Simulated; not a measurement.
# C10H20N2OZr: a spread of methods and bases

How do the results and run time of C10H20N2OZr respond when the settings are drawn wide?

Method: the settings change from run to run; program: unnamed code, Gaussian basis.

### Step 1. The molecule

The structure was relaxed beforehand with PBE0-D4 in a triple-zeta def2 set. Zr takes a core potential in def2 sets; no spin-orbit term is included.

SMILES `C[O][Zr]1234([N](C)C)([N](C)C)[C@H]5[C@@H]1[C@@H]2[C@@H]3[C@H]54`, 34 atoms, charge 0, spin multiplicity 1.

Atoms are counted from 1 here; the program's logs count them from 0.

Bond lengths: C1–O2 1.383 Å, C1–H15 1.099 Å, C1–H16 1.097 Å, C1–H17 1.097 Å, O2–Zr3 1.947 Å, Zr3–N4 2.051 Å, Zr3–N7 2.060 Å, Zr3–C10 2.569 Å, Zr3–C11 2.541 Å, Zr3–C12 2.520 Å, Zr3–C13 2.513 Å, Zr3–C14 2.558 Å, N4–C5 1.434 Å, N4–C6 1.448 Å, C5–H18 1.090 Å, C5–H19 1.102 Å, C5–H20 1.101 Å, C6–H21 1.097 Å and more. Angles: O2–C1–H15 111.6°, O2–C1–H16 110.7°, O2–C1–H17 111.0°, H15–C1–H16 107.8°, H15–C1–H17 107.8°, H16–C1–H17 107.8°, C1–O2–Zr3 159.4°, O2–Zr3–N4 109.8°, O2–Zr3–N7 103.6°, O2–Zr3–C10 112.4°, O2–Zr3–C11 141.1°, O2–Zr3–C12 127.2°, O2–Zr3–C13 95.4°, O2–Zr3–C14 88.0°, N4–Zr3–N7 102.3°, N4–Zr3–C10 85.7°, N4–Zr3–C11 87.7°, N4–Zr3–C12 117.8° and more.

### Step 2. RPBE/ANO-RCC-VTZP

Set apart from the defaults: high accuracy.

Contents of in.yaml:

```yaml
crystal:
  periodic: [false, false, false]
  atoms:
    - {symbol: C, position_ang: [-2.916139, -1.879392, 0.598734]}
    - {symbol: O, position_ang: [-1.802250, -1.060687, 0.574641]}
    - {symbol: Zr, position_ang: [-0.185500, -0.202940, -0.089129]}
    - {symbol: N, position_ang: [-0.503343, 1.812066, -0.301874]}
    - {symbol: C, position_ang: [-0.320903, 2.854156, -1.269678]}
    - {symbol: C, position_ang: [-1.175318, 2.305242, 0.882123]}
    - {symbol: N, position_ang: [1.099365, -0.276321, 1.519872]}
    - {symbol: C, position_ang: [2.134799, 0.675806, 1.814513]}
    - {symbol: C, position_ang: [1.248891, -1.492039, 2.274279]}
    - {symbol: C, position_ang: [-0.031116, -0.252573, -2.653081]}
    - {symbol: C, position_ang: [1.284141, -0.084908, -2.158350]}
    - {symbol: C, position_ang: [1.643381, -1.257672, -1.465605]}
    - {symbol: C, position_ang: [0.543067, -2.141410, -1.512643]}
    - {symbol: C, position_ang: [-0.485337, -1.522644, -2.259227]}
    - {symbol: H, position_ang: [-2.909947, -2.594970, -0.235196]}
    - {symbol: H, position_ang: [-2.955915, -2.453944, 1.532575]}
    - {symbol: H, position_ang: [-3.838666, -1.289813, 0.528631]}
    - {symbol: H, position_ang: [0.196202, 2.483822, -2.155214]}
    - {symbol: H, position_ang: [-1.281040, 3.284673, -1.596010]}
    - {symbol: H, position_ang: [0.274893, 3.684986, -0.860100]}
    - {symbol: H, position_ang: [-1.322291, 1.507044, 1.620623]}
    - {symbol: H, position_ang: [-0.592080, 3.094173, 1.380707]}
    - {symbol: H, position_ang: [-2.168332, 2.718730, 0.650152]}
    - {symbol: H, position_ang: [3.140071, 0.291146, 1.571263]}
    - {symbol: H, position_ang: [1.983839, 1.596896, 1.245976]}
    - {symbol: H, position_ang: [2.147058, 0.941077, 2.883465]}
    - {symbol: H, position_ang: [1.209717, -1.303542, 3.358493]}
    - {symbol: H, position_ang: [0.444571, -2.198098, 2.043235]}
    - {symbol: H, position_ang: [2.207436, -1.999293, 2.070616]}
    - {symbol: H, position_ang: [-0.594642, 0.473737, -3.219706]}
    - {symbol: H, position_ang: [1.906723, 0.788527, -2.287354]}
    - {symbol: H, position_ang: [2.583066, -1.439353, -0.965555]}
    - {symbol: H, position_ang: [0.495652, -3.121063, -1.057922]}
    - {symbol: H, position_ang: [-1.460052, -1.941447, -2.463252]}
basis:
  gaussian: {orbitals: ANO-RCC-VTZP}
hamiltonian: {xc: {name: RPBE}}
accuracy: high
output: {forces: true}
```

Command:

```bash
dft run in.yaml --threads 11 --pin off --events-out ev --progress --plain --max-ram 120832MiB --backend cuda --devices 0, --max-vram 75GiB
```

Standard output (excerpt; [...] marks lines left out):

```text
Functional definition: RPBE
  name "RPBE"
  cite "Hammer, Hansen & Nørskov, Phys. Rev. B 59, 7413 (1999) doi:10.1103/PhysRevB.59.7413"
  cite "Perdew, Burke & Ernzerhof, Phys. Rev. Lett. 77, 3865 (1996) doi:10.1103/PhysRevLett.77.3865"
[...]
14244 factors; integrals over basis functions are off by at most 4.7e-9 eV
[...]
mean field -113654.56456733 eV, -4176.7282100185 hartree, gradient 3.2e-8 eV, S^2 0.000000; 0 other end points of the search recorded, 0 dependent functions left out
[...]
reference -113654.56457989 eV, -4176.7282104802 hartree; 71, 71 occupied and 667, 667 virtual orbitals, 14244 factors
Total energy: -113654.56457989 eV, -4176.7282104802 hartree
Relativity: scalar
Atom 0 at    -2.916139    -1.879392     0.598734 Å, force    -0.362989    -0.268031     0.002841 eV/Å
Atom 1 at    -1.802250    -1.060687     0.574641 Å, force     0.156968     0.236187     0.195072 eV/Å
Atom 2 at    -0.185500    -0.202940    -0.089129 Å, force     0.063484    -0.132100    -0.182691 eV/Å
Atom 3 at    -0.503343     1.812066    -0.301874 Å, force     0.096055    -0.131952    -0.081497 eV/Å
Atom 4 at    -0.320903     2.854156    -1.269678 Å, force     0.071398     0.247843    -0.288684 eV/Å
Atom 5 at    -1.175318     2.305242     0.882123 Å, force    -0.198197     0.098297     0.319182 eV/Å
Atom 6 at     1.099365    -0.276321     1.519872 Å, force    -0.202276     0.090782    -0.024047 eV/Å
[...]
Atom 18 at    -1.281040     3.284673    -1.596010 Å, force    -0.222148     0.133216    -0.099017 eV/Å
Atom 19 at     0.274893     3.684986    -0.860100 Å, force     0.139020     0.223784     0.072863 eV/Å
Atom 20 at    -1.322291     1.507044     1.620623 Å, force    -0.043037    -0.112684     0.158240 eV/Å
Atom 21 at    -0.592080     3.094173     1.380707 Å, force     0.112670     0.201701     0.136765 eV/Å
Atom 22 at    -2.168332     2.718730     0.650152 Å, force    -0.249887     0.116323    -0.026429 eV/Å
Atom 23 at     3.140071     0.291146     1.571263 Å, force     0.264850    -0.063874    -0.042831 eV/Å
Atom 24 at     1.983839     1.596896     1.245976 Å, force     0.009475     0.199549    -0.095923 eV/Å
Atom 25 at     2.147058     0.941077     2.883465 Å, force     0.030186     0.082247     0.259112 eV/Å
Atom 26 at     1.209717    -1.303542     3.358493 Å, force    -0.003232     0.019405     0.273603 eV/Å
Atom 27 at     0.444571    -2.198098     2.043235 Å, force    -0.143856    -0.165834    -0.017108 eV/Å
Atom 28 at     2.207436    -1.999293     2.070616 Å, force     0.229440    -0.150121    -0.018756 eV/Å
Atom 29 at    -0.594642     0.473737    -3.219706 Å, force    -0.122277     0.138957    -0.143860 eV/Å
Atom 30 at     1.906723     0.788527    -2.287354 Å, force     0.151393     0.175853    -0.044062 eV/Å
Atom 31 at     2.583066    -1.439353    -0.965555 Å, force     0.219419    -0.050909     0.088227 eV/Å
Atom 32 at     0.495652    -3.121063    -1.057922 Å, force    -0.007299    -0.228814     0.093090 eV/Å
Atom 33 at    -1.460052    -1.941447    -2.463252 Å, force    -0.211089    -0.098396    -0.062634 eV/Å
Dipole moment:    -0.070535    -0.033557    -0.060201 e Å
```

Run time: 1.8 min. Hardware: 1 × H100 with 11 threads of AMD EPYC 7R13, shared host; peak host memory 5.5 GiB.

Largest force 0.591 eV/Å, dipole 0.47 D.

### Step 3. RPBE/def2-SVPD

This run has D3(BJ) dispersion, the search for lower states set to full.

in.yaml, as its differences from that of step 2:

```diff
@@ -38,5 +38,5 @@
 basis:
-  gaussian: {orbitals: ANO-RCC-VTZP}
-hamiltonian: {xc: {name: RPBE}}
-accuracy: high
+  gaussian: {orbitals: def2-SVPD}
+hamiltonian: {xc: {name: RPBE}, dispersion: d3bj}
+scf: {lower_state_search: full}
 output: {forces: true}
```

The command is unchanged.

Standard output (excerpt; [...] marks lines left out):

```text
Functional definition: RPBE
  name "RPBE"
  cite "Hammer, Hansen & Nørskov, Phys. Rev. B 59, 7413 (1999) doi:10.1103/PhysRevB.59.7413"
  cite "Perdew, Burke & Ernzerhof, Phys. Rev. Lett. 77, 3865 (1996) doi:10.1103/PhysRevLett.77.3865"
[...]
3783 factors; their error is unknown
[...]
mean field -16998.41348915 eV, -624.6801737876 hartree, gradient 3.7e-5 eV, S^2 0.000000; 3 other end points of the search recorded, 0 dependent functions left out
[...]
reference -16998.41358371 eV, -624.6801772627 hartree; 57, 57 occupied and 400, 400 virtual orbitals, 3783 factors
Total energy: -17003.59955371 eV, -624.8707581449 hartree
Atom 0 at    -2.916139    -1.879392     0.598734 Å, force     0.035052     0.007930    -0.043582 eV/Å
Atom 1 at    -1.802250    -1.060687     0.574641 Å, force     0.019788     0.133589     0.222931 eV/Å
[...]
Atom 24 at     1.983839     1.596896     1.245976 Å, force    -0.091544     0.358665    -0.262907 eV/Å
Atom 25 at     2.147058     0.941077     2.883465 Å, force     0.005179     0.100593     0.459282 eV/Å
Atom 26 at     1.209717    -1.303542     3.358493 Å, force    -0.006643     0.092928     0.462964 eV/Å
Atom 27 at     0.444571    -2.198098     2.043235 Å, force    -0.334643    -0.258751    -0.136791 eV/Å
Atom 28 at     2.207436    -1.999293     2.070616 Å, force     0.412609    -0.202733    -0.093828 eV/Å
Atom 29 at    -0.594642     0.473737    -3.219706 Å, force    -0.261125     0.332881    -0.225418 eV/Å
Atom 30 at     1.906723     0.788527    -2.287354 Å, force     0.261433     0.396455    -0.027397 eV/Å
Atom 31 at     2.583066    -1.439353    -0.965555 Å, force     0.416573    -0.066774     0.256910 eV/Å
Atom 32 at     0.495652    -3.121063    -1.057922 Å, force    -0.035997    -0.422453     0.236763 eV/Å
Atom 33 at    -1.460052    -1.941447    -2.463252 Å, force    -0.453212    -0.176281    -0.064248 eV/Å
Dipole moment:    -0.071887    -0.028191    -0.046142 e Å
```

Wall time 6 s (1 × H100 with 11 threads of AMD EPYC 7R13, shared host).

Largest force 0.742 eV/Å, dipole 0.43 D.

### Step 4. SPW92/x2c-TZVPPall

Options: high accuracy, the search for lower states set to off.

in.yaml, as its differences from that of step 3:

```diff
@@ -38,5 +38,5 @@
 basis:
-  gaussian: {orbitals: def2-SVPD}
-hamiltonian: {xc: {name: RPBE}, dispersion: d3bj}
-scf: {lower_state_search: full}
-output: {forces: true}
+  gaussian: {orbitals: x2c-TZVPPall}
+hamiltonian: {xc: {name: SPW92}}
+accuracy: high
+scf: {lower_state_search: off}
```

Same command.

Standard output (excerpt; [...] marks lines left out):

```text
Functional definition: SPW92
  name "SPW92"
  cite "Dirac, Proc. Camb. Phil. Soc. 26, 376 (1930) doi:10.1017/S0305004100016108"
  cite "Slater, Phys. Rev. 81, 385 (1951) doi:10.1103/PhysRev.81.385"
  cite "Perdew & Wang, Phys. Rev. B 45, 13244 (1992) doi:10.1103/PhysRevB.45.13244"
[...]
13874 factors; integrals over basis functions are off by at most 4.9e-7 eV
[...]
mean field -113399.18506305 eV, -4167.3431863388 hartree, gradient 2.8e-8 eV, S^2 0.000000; 0 other end points of the search recorded, 0 dependent functions left out
reference -113399.18507077 eV, -4167.3431866225 hartree; 71, 71 occupied and 691, 691 virtual orbitals, 13874 factors
Total energy: -113399.18507077 eV, -4167.3431866225 hartree
Relativity: scalar
Checks for a lower state left out: stability, starts, cluster_reference, orbital_swaps, neighbouring_geometries, increment
```

Run time: 14 s. Hardware: 1 × H100 with 11 threads of AMD EPYC 7R13, shared host; peak host memory 4.1 GiB.

### Step 5. B3LYP/def2-TZVP

Set apart from the defaults: D3(BJ) with three-body dispersion.

in.yaml, as its differences from that of step 4:

```diff
@@ -38,5 +38,4 @@
 basis:
-  gaussian: {orbitals: x2c-TZVPPall}
-hamiltonian: {xc: {name: SPW92}}
-accuracy: high
-scf: {lower_state_search: off}
+  gaussian: {orbitals: def2-TZVP}
+hamiltonian: {xc: {name: B3LYP}, dispersion: d3bjatm}
+output: {forces: true}
```

Same command.

Standard output (excerpt; [...] marks lines left out):

```text
Functional definition: B3LYP
  name "B3LYP"
  cite "Stephens, Devlin, Chabalowski & Frisch, J. Phys. Chem. 98, 11623 (1994) doi:10.1021/j100096a001"
  cite "Becke, Phys. Rev. A 38, 3098 (1988) doi:10.1103/PhysRevA.38.3098"
  cite "Lee, Yang & Parr, Phys. Rev. B 37, 785 (1988) doi:10.1103/PhysRevB.37.785"
  cite "Vosko, Wilk & Nusair, Can. J. Phys. 58, 1200 (1980) doi:10.1139/p80-159"
[...]
3496 factors; their error is unknown
[...]
mean field -17014.05323868 eV, -625.2549239819 hartree, gradient 6.4e-6 eV, S^2 0.000000; 0 other end points of the search recorded, 0 dependent functions left out
[...]
reference -17014.05371597 eV, -625.2549415219 hartree; 57, 57 occupied and 506, 506 virtual orbitals, 3496 factors
Total energy: -17015.92279641 eV, -625.3236289612 hartree
Atom 0 at    -2.916139    -1.879392     0.598734 Å, force    -0.286580    -0.206678     0.019898 eV/Å
[...]
Atom 24 at     1.983839     1.596896     1.245976 Å, force     0.010853    -0.041670     0.027540 eV/Å
Atom 25 at     2.147058     0.941077     2.883465 Å, force     0.004473    -0.003456    -0.026980 eV/Å
Atom 26 at     1.209717    -1.303542     3.358493 Å, force     0.004327    -0.008582    -0.025520 eV/Å
Atom 27 at     0.444571    -2.198098     2.043235 Å, force     0.040962     0.028700     0.010203 eV/Å
Atom 28 at     2.207436    -1.999293     2.070616 Å, force    -0.021799     0.010234     0.002566 eV/Å
Atom 29 at    -0.594642     0.473737    -3.219706 Å, force     0.042338    -0.052161     0.043317 eV/Å
Atom 30 at     1.906723     0.788527    -2.287354 Å, force    -0.047191    -0.063198     0.009298 eV/Å
Atom 31 at     2.583066    -1.439353    -0.965555 Å, force    -0.066884     0.013249    -0.033850 eV/Å
Atom 32 at     0.495652    -3.121063    -1.057922 Å, force     0.003044     0.065223    -0.030037 eV/Å
Atom 33 at    -1.460052    -1.941447    -2.463252 Å, force     0.065441     0.027400     0.016215 eV/Å
Dipole moment:    -0.066552    -0.044427    -0.069215 e Å
```

Wall time 2.7 s (1 × H100 with 11 threads of AMD EPYC 7R13, shared host).

Largest force 0.354 eV/Å, dipole 0.51 D.

[end of part 1 of 2]
